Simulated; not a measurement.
# CH₆Ge (singlet): one geometry, many settings

Aim: run CH₆Ge (singlet) at one geometry under a spread of methods and options, and see what each costs and gives.

The runs use an electronic-structure code, Gaussian basis; the settings change from run to run.

9 further runs of the same task are left out: 5 that didn't finish, 4 set aside as unsound or not needed. Runs told in other sessions of the task aren't counted.

## (1) What is computed

The geometry is a PBE0/def2-TZVP stationary point (not a proven minimum). No spin-orbit coupling is included. The filled d shell of Ge may be among the frozen orbitals whatever the setting's name suggests.

8 atoms, charge 0, spin multiplicity 1.

Atoms are counted from 1 here; the program's logs count them from 0.

Bond lengths: Ge1–C2 1.953 Å, Ge1–H3 1.539 Å, Ge1–H4 1.539 Å, Ge1–H5 1.539 Å, C2–H6 1.091 Å, C2–H7 1.091 Å, C2–H8 1.091 Å. Angles: C2–Ge1–H3 110.4°, C2–Ge1–H4 110.4°, C2–Ge1–H5 110.4°, H3–Ge1–H4 108.5°, H3–Ge1–H5 108.5°, H4–Ge1–H5 108.5°, Ge1–C2–H6 110.3°, Ge1–C2–H7 110.3°, Ge1–C2–H8 110.3°, H6–C2–H7 108.6°, H6–C2–H8 108.6°, H7–C2–H8 108.6°.

## (2) CASCI(10,6)/STO-3G

The input, in.yaml:

```yaml
crystal:
  periodic: [false, false, false]
  atoms:
    - {symbol: Ge, position_ang: [-0.318468, -0.001405, 0.000132]}
    - {symbol: C, position_ang: [1.634832, 0.007215, -0.000679]}
    - {symbol: H, position_ang: [-0.862498, 1.438686, 0.006420]}
    - {symbol: H, position_ang: [-0.852411, -0.730260, 1.246546]}
    - {symbol: H, position_ang: [-0.853495, -0.719761, -1.251900]}
    - {symbol: H, position_ang: [2.017478, -1.014007, -0.005136]}
    - {symbol: H, position_ang: [2.011093, 0.516606, 0.887172]}
    - {symbol: H, position_ang: [2.010325, 0.524051, -0.884544]}
basis:
  gaussian: {orbitals: STO-3G}
correlation: {active_space: {window: {electrons: 10, orbitals: 6}, fixed_orbitals: true}}
```

Launch:

```bash
dft run in.yaml --threads 1 --pin off --events-out ev --progress --plain --max-ram 2393MiB
```

What it wrote:

```text
Functional definition: HF
  name "HF"
  cite "Fock, Z. Phys. 61, 126 (1930) doi:10.1007/BF01340294"
  parent pbe
  exchange = exact_x
  correlation = 0
329 factors; integrals over basis functions are off by at most 2.4e-5 eV
mean field evaluation 1: about -56943.9600 eV, gradient 8.0e0 eV
mean field evaluation 2: about -56943.9947 eV, gradient 8.0e0 eV
mean field evaluation 4: about -56944.3177 eV, gradient 3.5e-1 eV
mean field evaluation 8: about -56944.3183 eV, gradient 4.0e-7 eV
mean field -56944.31828409 eV, -2092.6650986949 hartree, gradient 6.0e-6 eV, S^2 0.000000; 0 other end points of the search recorded, 0 dependent functions left out
reference -56944.31828409 eV, -2092.6650986949 hartree; 22, 22 occupied and 7, 7 virtual orbitals, 329 factors
state -56944.51021299 eV, -2092.6721519522 hartree
Total energy: -56944.51021299 eV, -2092.6721519522 hartree
```

It took 0.18 s on 1 thread of AMD EPYC 7B13, shared host.

From the report: 20 determinants; active occupations 2.00, 2.00, 2.00, 2.00, 1.99, 0.01.

## (3) CCSD on RHF/cc-pVDZ

Edit in.yaml of step 2 so:

```diff
@@ -12,3 +12,5 @@
 basis:
-  gaussian: {orbitals: STO-3G}
-correlation: {active_space: {window: {electrons: 10, orbitals: 6}, fixed_orbitals: true}}
+  gaussian: {orbitals: cc-pVDZ}
+magnetization: {spin_polarized: false}
+correlation: {method: ccsd, electrons: outside_noble_gas, diis_vectors: 12}
+output: {forces: true}
```

Launched as before.

What it wrote:

```text
Functional definition: HF
  name "HF"
  cite "Fock, Z. Phys. 61, 126 (1930) doi:10.1007/BF01340294"
  parent pbe
  exchange = exact_x
  correlation = 0
717 factors; integrals over basis functions are off by at most 9.4e-4 eV
mean field evaluation 1: about -57596.7191 eV, gradient 2.0e1 eV
mean field evaluation 2: about -57596.7217 eV, gradient 2.0e1 eV
mean field evaluation 4: about -57597.9943 eV, gradient 2.0e0 eV
mean field evaluation 8: about -57598.0105 eV, gradient 1.8e-4 eV
mean field evaluation 16: about -57598.0103 eV, gradient 1.9e-1 eV
mean field -57598.01049796 eV, -2116.6878444663 hartree, gradient 8.1e-7 eV, S^2 0.000000; 0 other end points of the search recorded, 0 dependent functions left out
15 core orbitals not correlated: weight in the atoms' cores, before any rotation towards them, 0.999 or more for the frozen orbitals, at most 0.000 for the correlated occupied ones
reference -57598.01049796 eV, -2116.6878444663 hartree; 7, 7 occupied and 49, 49 virtual orbitals, 717 factors
second order -6.94943326 eV of doubles, -0.00000000 eV of singles
cycle   1  -7.78051611 eV  change   -8.3e-1 eV  update   6.3e-2
cycle   2  -8.07279432 eV  change   -2.9e-1 eV  update   2.0e-2
cycle   3  -8.09074938 eV  change   -1.8e-2 eV  update   4.8e-3
cycle   4  -8.09050723 eV  change    2.4e-4 eV  update   1.5e-3
cycle   5  -8.09030506 eV  change    2.0e-4 eV  update   3.6e-4
cycle   6  -8.09026271 eV  change    4.2e-5 eV  update   1.0e-4
cycle   7  -8.09026800 eV  change   -5.3e-6 eV  update   2.7e-5
cycle   8  -8.09026919 eV  change   -1.2e-6 eV  update   7.1e-6
the calculation of the forces begins
Total energy: -57606.10076715 eV, -2116.9851563754 hartree
Atom 0 at    -0.318468    -0.001405     0.000132 Å, force    -0.214822    -0.000965     0.000089 eV/Å
Atom 1 at     1.634832     0.007215    -0.000679 Å, force    -0.188147    -0.000846     0.000078 eV/Å
Atom 2 at    -0.862498     1.438686     0.006420 Å, force    -0.048050     0.112455     0.000493 eV/Å
Atom 3 at    -0.852411    -0.730260     1.246546 Å, force    -0.047257    -0.056944     0.097342 eV/Å
Atom 4 at    -0.853495    -0.719761    -1.251900 Å, force    -0.047342    -0.056125    -0.097777 eV/Å
Atom 5 at     2.017478    -1.014007    -0.005136 Å, force     0.183825    -0.443180    -0.001942 eV/Å
Atom 6 at     2.011093     0.516606     0.887172 Å, force     0.181063     0.221187     0.385370 eV/Å
Atom 7 at     2.010325     0.524051    -0.884544 Å, force     0.180729     0.224419    -0.383654 eV/Å
Dipole moment:     0.145796     0.000644    -0.000061 e Å
```

Wall time 3.6 s (1 thread of AMD EPYC 7B13, shared host).

From the report: correlation -8.0903 eV; T1 0.008; largest double amplitude 0.03.

## (4) BCCD(T) on RHF/cc-pVDZ

Edit in.yaml of step 3 so:

```diff
@@ -14,3 +14,3 @@
 magnetization: {spin_polarized: false}
-correlation: {method: ccsd, electrons: outside_noble_gas, diis_vectors: 12}
-output: {forces: true}
+correlation: {method: bccd_t, electrons: outside_noble_gas}
+scf: {lower_state_search: off}
```

Launched as before.

What it wrote:

```text
Functional definition: HF
  name "HF"
  cite "Fock, Z. Phys. 61, 126 (1930) doi:10.1007/BF01340294"
  parent pbe
  exchange = exact_x
  correlation = 0
these checks for a lower state are left out or cut short: stability, starts, cluster_reference, orbital_swaps, neighbouring_geometries, increment
717 factors; integrals over basis functions are off by at most 9.4e-4 eV
mean field evaluation 1: about -57596.7191 eV, gradient 2.0e1 eV
mean field evaluation 2: about -57596.7217 eV, gradient 2.0e1 eV
mean field evaluation 4: about -57597.9943 eV, gradient 2.0e0 eV
mean field evaluation 8: about -57598.0105 eV, gradient 1.8e-4 eV
mean field -57598.01049796 eV, -2116.6878444663 hartree, gradient 8.1e-7 eV, S^2 0.000000; 0 other end points of the search recorded, 0 dependent functions left out
15 core orbitals not correlated: weight in the atoms' cores, before any rotation towards them, 0.999 or more for the frozen orbitals, at most 0.000 for the correlated occupied ones
reference -57598.01049796 eV, -2116.6878444663 hartree; 7, 7 occupied and 49, 49 virtual orbitals, 717 factors
second order -6.94943326 eV of doubles, -0.00000000 eV of singles
cycle   1  -7.78785347 eV  change   -8.4e-1 eV  update   6.3e-2
cycle   2  -8.06768519 eV  change   -2.8e-1 eV  update   2.0e-2
cycle   3  -8.08557193 eV  change   -1.8e-2 eV  update   5.2e-3
cycle   4  -8.08519646 eV  change    3.8e-4 eV  update   1.7e-3
cycle   5  -8.08460028 eV  change    6.0e-4 eV  update   4.3e-4
cycle   6  -8.08455344 eV  change    4.7e-5 eV  update   1.3e-4
cycle   7  -8.08454541 eV  change    8.0e-6 eV  update   3.1e-5
cycle   8  -8.08454971 eV  change   -4.3e-6 eV  update   7.9e-6
perturbative correction -0.19602200 eV, -0.0072036756 hartree
Total energy: -57606.29106967 eV, -2116.9921498640 hartree
Checks for a lower state left out: stability, starts, cluster_reference, orbital_swaps, neighbouring_geometries, increment
```

Run time: 1.7 s. Hardware: 1 thread of AMD EPYC 7B13, shared host.

From the report: correlation -8.2806 eV; largest double amplitude 0.03.

## (5) CCSDT on RHF/STO-3G

Edit in.yaml of step 4 so:

```diff
@@ -12,5 +12,5 @@
 basis:
-  gaussian: {orbitals: cc-pVDZ}
+  gaussian: {orbitals: STO-3G, point_charges: [{charge: -1.00, position_ang: [6.303, -0.054, 0.378]}]}
 magnetization: {spin_polarized: false}
-correlation: {method: bccd_t, electrons: outside_noble_gas}
-scf: {lower_state_search: off}
+hamiltonian: {pseudopotentials: {relativity: scalar}}
+correlation: {method: ccsdt, electrons: outside_noble_gas}
```

The command is unchanged.

What it wrote:

```text
Functional definition: HF
  name "HF"
  cite "Fock, Z. Phys. 61, 126 (1930) doi:10.1007/BF01340294"
  parent pbe
  exchange = exact_x
  correlation = 0
435 factors; integrals over basis functions are off by at most 5.8e-8 eV
mean field evaluation 1: about -57401.4439 eV, gradient 8.1e0 eV
mean field evaluation 2: about -57401.4840 eV, gradient 8.0e0 eV
mean field evaluation 4: about -57401.8109 eV, gradient 4.3e-1 eV
mean field evaluation 8: about -57401.8108 eV, gradient 4.0e-7 eV
mean field -57401.81083718 eV, -2109.4776399214 hartree, gradient 6.5e-6 eV, S^2 0.000000; 0 other end points of the search recorded, 0 dependent functions left out
15 core orbitals not correlated, not the lowest: weight in the atoms' cores, before any rotation towards them, 0.530 or more for the frozen orbitals, at most 0.441 for the correlated occupied ones
reference -57401.81083718 eV, -2109.4776399214 hartree; 7, 7 occupied and 7, 7 virtual orbitals, 435 factors
second order -2.53193617 eV of doubles, -0.00000000 eV of singles
cycle   1  -3.18712587 eV  change   -6.6e-1 eV  update   6.3e-2
cycle   2  -3.54490800 eV  change   -3.6e-1 eV  update   2.5e-2
cycle   3  -3.55763324 eV  change   -1.3e-2 eV  update   3.5e-3
cycle   4  -3.56136963 eV  change   -3.7e-3 eV  update   1.2e-3
cycle   5  -3.56155608 eV  change   -1.9e-4 eV  update   3.1e-4
cycle   6  -3.56140527 eV  change    1.5e-4 eV  update   7.9e-5
cycle   7  -3.56137518 eV  change    3.0e-5 eV  update   2.5e-5
cycle   8  -3.56138074 eV  change   -5.6e-6 eV  update   6.4e-6
cycle   9  -3.56138239 eV  change   -1.7e-6 eV  update   1.9e-6
cycle  10  -3.56138155 eV  change    8.4e-7 eV  update   4.5e-7
Total energy: -57405.37221872 eV, -2109.6085182793 hartree
Relativity: scalar
```

Wall time 0.42 s (1 thread of AMD EPYC 7B13, shared host).

From the report: correlation -3.5614 eV; T1 0.002; largest double amplitude 0.06.

## (6) MP2 on RHF/STO-3G

Edit in.yaml of step 5 so:

```diff
@@ -12,5 +12,5 @@
 basis:
-  gaussian: {orbitals: STO-3G, point_charges: [{charge: -1.00, position_ang: [6.303, -0.054, 0.378]}]}
+  gaussian: {orbitals: STO-3G}
 magnetization: {spin_polarized: false}
-hamiltonian: {pseudopotentials: {relativity: scalar}}
-correlation: {method: ccsdt, electrons: outside_noble_gas}
+correlation: {method: mp2, electrons: all}
+output: {forces: true}
```

The command is unchanged.

What it wrote:

```text
Functional definition: HF
  name "HF"
  cite "Fock, Z. Phys. 61, 126 (1930) doi:10.1007/BF01340294"
  parent pbe
  exchange = exact_x
  correlation = 0
329 factors; integrals over basis functions are off by at most 2.4e-5 eV
mean field evaluation 1: about -56943.9600 eV, gradient 8.0e0 eV
mean field evaluation 2: about -56943.9947 eV, gradient 8.0e0 eV
mean field evaluation 4: about -56944.3177 eV, gradient 3.5e-1 eV
mean field evaluation 8: about -56944.3183 eV, gradient 4.0e-7 eV
mean field -56944.31828409 eV, -2092.6650986949 hartree, gradient 6.0e-6 eV, S^2 0.000000; 0 other end points of the search recorded, 0 dependent functions left out
reference -56944.31828409 eV, -2092.6650986949 hartree; 22, 22 occupied and 7, 7 virtual orbitals, 329 factors
second order -2.64168477 eV of doubles, -0.00000000 eV of singles
the calculation of the forces begins
Total energy: -56946.95996886 eV, -2092.7621788198 hartree
Atom 0 at    -0.318468    -0.001405     0.000132 Å, force    -1.246879    -0.005519     0.000518 eV/Å
Atom 1 at     1.634832     0.007215    -0.000679 Å, force    -1.504619    -0.006661     0.000625 eV/Å
Atom 2 at    -0.862498     1.438686     0.006420 Å, force     0.652699    -1.635156    -0.007154 eV/Å
Atom 3 at    -0.852411    -0.730260     1.246546 Å, force     0.641248     0.827819    -1.415402 eV/Å
Atom 4 at    -0.853495    -0.719761    -1.251900 Å, force     0.642478     0.815897     1.421752 eV/Å
Atom 5 at     2.017478    -1.014007    -0.005136 Å, force     0.273061    -0.311025    -0.001425 eV/Å
Atom 6 at     2.011093     0.516606     0.887172 Å, force     0.271123     0.156186     0.270949 eV/Å
Atom 7 at     2.010325     0.524051    -0.884544 Å, force     0.270889     0.158459    -0.269862 eV/Å
Dipole moment:     0.030019     0.000133    -0.000012 e Å
```

Wall time 0.36 s (1 thread of AMD EPYC 7B13, shared host).

(Continued in part 2 of 2.)
